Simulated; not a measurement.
# GaBGeH+ (triplet): one geometry, many settings, part 2 of 2

Gaussian basis; the settings change from run to run. The steps go on from the part before.

### 7 CCSD(T) on UHF/STO-3G

in.yaml reads:

```yaml
crystal:
  periodic: [false, false, false]
  atoms:
    - {symbol: B, position_ang: [0.000000, 1.527222, 0.299579]}
    - {symbol: Ge, position_ang: [0.000000, -0.162376, 1.179334]}
    - {symbol: Ga, position_ang: [0.000000, -0.105776, -1.273239]}
    - {symbol: H, position_ang: [0.000000, 2.638250, -0.130505]}
basis:
  gaussian: {orbitals: STO-3G}
total_charge: 1
magnetization: {spin_polarized: true, initial_magnetization: 2}
correlation: {method: ccsd_t, electrons: valence}
scf: {omitted_lower_state_checks: [cluster_reference]}
```

Launch:

```console
$ dft run in.yaml --threads 1 --pin off --events-out ev --progress --plain --max-ram 2393MiB
```

Output:

```text
Functional definition: HF
  name "HF"
  cite "Fock, Z. Phys. 61, 126 (1930) doi:10.1007/BF01340294"
  parent pbe
  exchange = exact_x
  correlation = 0
these checks for a lower state are left out or cut short: cluster_reference
427 factors; integrals over basis functions are off by at most 1.6e-4 eV
mean field evaluation 1: about -108225.7657 eV, gradient 8.4e0 eV
mean field evaluation 2: about -108225.7753 eV, gradient 8.4e0 eV
mean field evaluation 4: about -108226.8775 eV, gradient 2.1e0 eV
mean field evaluation 8: about -108227.1232 eV, gradient 6.8e-1 eV
mean field evaluation 16: about -108231.0850 eV, gradient 7.4e-2 eV
mean field evaluation 32: about -108226.8627 eV, gradient 1.1e0 eV
mean field evaluation 64: about -108230.8191 eV, gradient 2.9e-1 eV
mean field evaluation 96: about -108230.8206 eV, gradient 1.3e-2 eV
mean field evaluation 128: about -108230.5422 eV, gradient 1.8e-6 eV
mean field evaluation 160: about -108230.9489 eV, gradient 5.8e-1 eV
mean field evaluation 192: about -108230.9061 eV, gradient 5.5e-1 eV
mean field evaluation 224: about -108230.9378 eV, gradient 1.8e-1 eV
mean field evaluation 256: about -108230.5169 eV, gradient 1.5e0 eV
mean field evaluation 288: about -108227.1331 eV, gradient 6.8e-1 eV
mean field -108231.08429979 eV, -3977.4189863534 hartree, gradient 1.8e-6 eV, S^2 3.026149; 22 other end points of the search recorded, 0 dependent functions left out
19 core orbitals not correlated: weight in the atoms' cores, before any rotation towards them, 0.999 or more for the frozen orbitals, at most 0.000 for the correlated occupied ones
reference -108231.08429979 eV, -3977.4189863534 hartree; 16, 14 occupied and 7, 9 virtual orbitals, 427 factors
second order -2.29540264 eV of doubles, -0.00000000 eV of singles
cycle   1  -2.75628088 eV  change   -4.6e-1 eV  update   9.5e-2
cycle   2  -3.06892770 eV  change   -3.1e-1 eV  update   5.0e-2
cycle   3  -3.14280024 eV  change   -7.4e-2 eV  update   2.7e-2
cycle   4  -3.16807875 eV  change   -2.5e-2 eV  update   1.7e-2
cycle   5  -3.17589529 eV  change   -7.8e-3 eV  update   9.5e-3
cycle   6  -3.18153926 eV  change   -5.6e-3 eV  update   5.4e-3
cycle   7  -3.18248191 eV  change   -9.4e-4 eV  update   3.2e-3
cycle   8  -3.18313223 eV  change   -6.5e-4 eV  update   2.5e-3
cycle   9  -3.18481887 eV  change   -1.7e-3 eV  update   2.0e-3
cycle  10  -3.18539595 eV  change   -5.8e-4 eV  update   1.7e-3
cycle  11  -3.18622324 eV  change   -8.3e-4 eV  update   1.6e-3
cycle  12  -3.18708502 eV  change   -8.6e-4 eV  update   1.4e-3
cycle  13  -3.18835605 eV  change   -1.3e-3 eV  update   1.3e-3
cycle  14  -3.19010684 eV  change   -1.8e-3 eV  update   1.1e-3
cycle  15  -3.19130147 eV  change   -1.2e-3 eV  update   9.7e-4
cycle  16  -3.19211950 eV  change   -8.2e-4 eV  update   8.3e-4
cycle  17  -3.19262436 eV  change   -5.0e-4 eV  update   7.3e-4
cycle  18  -3.19289760 eV  change   -2.7e-4 eV  update   6.5e-4
cycle  19  -3.19322094 eV  change   -3.2e-4 eV  update   5.8e-4
cycle  20  -3.19354904 eV  change   -3.3e-4 eV  update   5.1e-4
cycle  21  -3.19381080 eV  change   -2.6e-4 eV  update   4.5e-4
cycle  22  -3.19397458 eV  change   -1.6e-4 eV  update   4.0e-4
cycle  23  -3.19403815 eV  change   -6.4e-5 eV  update   3.7e-4
cycle  24  -3.19406552 eV  change   -2.7e-5 eV  update   3.5e-4
cycle  25  -3.19410303 eV  change   -3.8e-5 eV  update   3.3e-4
cycle  26  -3.19416239 eV  change   -5.9e-5 eV  update   3.2e-4
cycle  27  -3.19423432 eV  change   -7.2e-5 eV  update   3.0e-4
cycle  28  -3.19430657 eV  change   -7.2e-5 eV  update   2.9e-4
cycle  29  -3.19439860 eV  change   -9.2e-5 eV  update   2.9e-4
cycle  30  -3.19450945 eV  change   -1.1e-4 eV  update   2.8e-4
cycle  31  -3.19462963 eV  change   -1.2e-4 eV  update   2.7e-4
cycle  32  -3.19475326 eV  change   -1.2e-4 eV  update   2.5e-4
cycle  33  -3.19486225 eV  change   -1.1e-4 eV  update   2.4e-4
cycle  34  -3.19495782 eV  change   -9.6e-5 eV  update   2.3e-4
cycle  35  -3.19503879 eV  change   -8.1e-5 eV  update   2.2e-4
cycle  36  -3.19509952 eV  change   -6.1e-5 eV  update   2.1e-4
cycle  37  -3.19515464 eV  change   -5.5e-5 eV  update   2.0e-4
cycle  38  -3.19521189 eV  change   -5.7e-5 eV  update   1.9e-4
cycle  39  -3.19529354 eV  change   -8.2e-5 eV  update   1.7e-4
cycle  40  -3.19538476 eV  change   -9.1e-5 eV  update   1.6e-4
cycle  41  -3.19546318 eV  change   -7.8e-5 eV  update   1.4e-4
cycle  42  -3.19552290 eV  change   -6.0e-5 eV  update   1.3e-4
cycle  43  -3.19556039 eV  change   -3.7e-5 eV  update   1.2e-4
cycle  44  -3.19558797 eV  change   -2.8e-5 eV  update   1.1e-4
cycle  45  -3.19561015 eV  change   -2.2e-5 eV  update   1.0e-4
cycle  46  -3.19563353 eV  change   -2.3e-5 eV  update   9.7e-5
cycle  47  -3.19565804 eV  change   -2.5e-5 eV  update   9.3e-5
cycle  48  -3.19568090 eV  change   -2.3e-5 eV  update   8.9e-5
cycle  49  -3.19570283 eV  change   -2.2e-5 eV  update   8.6e-5
cycle  50  -3.19571753 eV  change   -1.5e-5 eV  update   8.2e-5
cycle  51  -3.19572500 eV  change   -7.5e-6 eV  update   7.9e-5
cycle  52  -3.19573137 eV  change   -6.4e-6 eV  update   7.7e-5
cycle  53  -3.19573809 eV  change   -6.7e-6 eV  update   7.5e-5
cycle  54  -3.19574392 eV  change   -5.8e-6 eV  update   7.3e-5
cycle  55  -3.19574880 eV  change   -4.9e-6 eV  update   7.2e-5
cycle  56  -3.19575087 eV  change   -2.1e-6 eV  update   7.1e-5
cycle  57  -3.19575195 eV  change   -1.1e-6 eV  update   7.0e-5
cycle  58  -3.19575425 eV  change   -2.3e-6 eV  update   6.9e-5
cycle  59  -3.19576047 eV  change   -6.2e-6 eV  update   6.7e-5
cycle  60  -3.19577118 eV  change   -1.1e-5 eV  update   6.6e-5
cycle  61  -3.19578550 eV  change   -1.4e-5 eV  update   6.4e-5
cycle  62  -3.19580362 eV  change   -1.8e-5 eV  update   6.3e-5
cycle  63  -3.19582342 eV  change   -2.0e-5 eV  update   6.1e-5
cycle  64  -3.19584587 eV  change   -2.2e-5 eV  update   5.8e-5
cycle  65  -3.19586812 eV  change   -2.2e-5 eV  update   5.6e-5
cycle  66  -3.19588979 eV  change   -2.2e-5 eV  update   5.4e-5
cycle  67  -3.19591079 eV  change   -2.1e-5 eV  update   5.2e-5
cycle  68  -3.19592821 eV  change   -1.7e-5 eV  update   4.9e-5
cycle  69  -3.19594351 eV  change   -1.5e-5 eV  update   4.7e-5
cycle  70  -3.19595522 eV  change   -1.2e-5 eV  update   4.4e-5
cycle  71  -3.19596304 eV  change   -7.8e-6 eV  update   4.2e-5
cycle  72  -3.19597016 eV  change   -7.1e-6 eV  update   4.1e-5
cycle  73  -3.19597583 eV  change   -5.7e-6 eV  update   3.9e-5
cycle  74  -3.19597946 eV  change   -3.6e-6 eV  update   3.7e-5
cycle  75  -3.19598228 eV  change   -2.8e-6 eV  update   3.6e-5
cycle  76  -3.19598368 eV  change   -1.4e-6 eV  update   3.5e-5
cycle  77  -3.19598507 eV  change   -1.4e-6 eV  update   3.5e-5
cycle  78  -3.19598613 eV  change   -1.1e-6 eV  update   3.4e-5
cycle  79  -3.19598738 eV  change   -1.2e-6 eV  update   3.3e-5
cycle  80  -3.19598772 eV  change   -3.4e-7 eV  update   3.3e-5
cycle  81  -3.19598812 eV  change   -4.0e-7 eV  update   3.2e-5
cycle  82  -3.19598830 eV  change   -1.8e-7 eV  update   3.2e-5
cycle  83  -3.19598879 eV  change   -4.9e-7 eV  update   3.2e-5
cycle  84  -3.19598944 eV  change   -6.5e-7 eV  update   3.1e-5
cycle  85  -3.19599055 eV  change   -1.1e-6 eV  update   3.1e-5
cycle  86  -3.19599265 eV  change   -2.1e-6 eV  update   3.1e-5
cycle  87  -3.19599563 eV  change   -3.0e-6 eV  update   3.0e-5
cycle  88  -3.19599998 eV  change   -4.3e-6 eV  update   3.0e-5
cycle  89  -3.19600564 eV  change   -5.7e-6 eV  update   2.9e-5
cycle  90  -3.19601256 eV  change   -6.9e-6 eV  update   2.9e-5
cycle  91  -3.19601912 eV  change   -6.6e-6 eV  update   2.8e-5
cycle  92  -3.19602683 eV  change   -7.7e-6 eV  update   2.8e-5
cycle  93  -3.19603516 eV  change   -8.3e-6 eV  update   2.7e-5
cycle  94  -3.19604267 eV  change   -7.5e-6 eV  update   2.6e-5
cycle  95  -3.19604913 eV  change   -6.5e-6 eV  update   2.5e-5
cycle  96  -3.19605397 eV  change   -4.8e-6 eV  update   2.4e-5
cycle  97  -3.19605855 eV  change   -4.6e-6 eV  update   2.4e-5
cycle  98  -3.19606144 eV  change   -2.9e-6 eV  update   2.3e-5
perturbative correction -0.12090901 eV, -0.0044433240 hartree
WARN: in the space of 9 natural orbitals, full CI finds another state of this spin 0.464 eV below this run's state, or below the method's energy where it doesn't find this run's state
Total energy: -108234.40127024 eV, -3977.5408827691 hartree
Checks for a lower state left out: cluster_reference
```

It took 26 s on 1 thread of Intel Xeon at 2.60GHz, shared host.

From the report: ⟨S²⟩ of the determinant 3.026 (pure triplet: 2.00); correlation -3.3170 eV; T1 0.033; largest double amplitude 0.11. The determinant of CCSD(T) (⟨S²⟩ 3.03) is far from a pure spin state, so its energy mixes those of several spin states; high orders of coupled cluster remove much of that, low ones don't. The report marks this result as in doubt.

### 8 The runs in one table

Where basis and cores are those of an earlier UCCSDT(Q)/cc-pVDZ run (-109490.7394 eV), and the records show the same count of frozen orbitals and kind of state, the miss against it is given; a blank cell means that this couldn't be shown. † marks a result that the program doubts.

```csv
level,correlated,functions,energy (eV),from UCCSDT(Q) (meV),time
CCSD(T) on ROHF/cc-pVDZ,outside noble gas,73,-109490.6681,71.3,3 s
CISD/cc-pVDZ,outside noble gas,73,-109489.9157,823.7,4.3 s
"CCSD/cc-pVDZ (beside a point charge, on PBE orbitals)",outside noble gas,73,-109486.7012,,2.2 s
CCSD(T)/cc-pVDZ (on B3LYP orbitals),outside noble gas,73,-109490.2827,456.6,10 s
MP2 on ROHF/cc-pVDZ,outside noble gas,73,-109489.5234,1215.9,14 s
CCSD(T) on UHF/STO-3G †,valence,42,-108234.4013,,26 s
```

### 9 What came out

The summary covers parts 1 to 2.

| quantity | value |
| --- | --- |
| runs | 6 |
| quickest | CCSD/cc-pVDZ (beside a point charge, on PBE orbitals), 2.2 s |
| slowest | CCSD(T) on UHF/STO-3G †, 26 s |

**Reading.** Total energies in different bases, with other cores or another treatment of relativity can't be set against each other. «valence» and «outside noble gas» are the program's key words; the logs give how many orbitals each freezes, and for Ga to Kr the 3d shell needn't follow the word's plain sense. CCSD(T) on UHF/STO-3G † took 11 times as long as CCSD/cc-pVDZ (beside a point charge, on PBE orbitals); the jobs differ in more than the method. Among the correlated runs with a miss given, it spans +71 to +1216 meV. Cores frozen from Kohn-Sham orbitals shift the total energy.
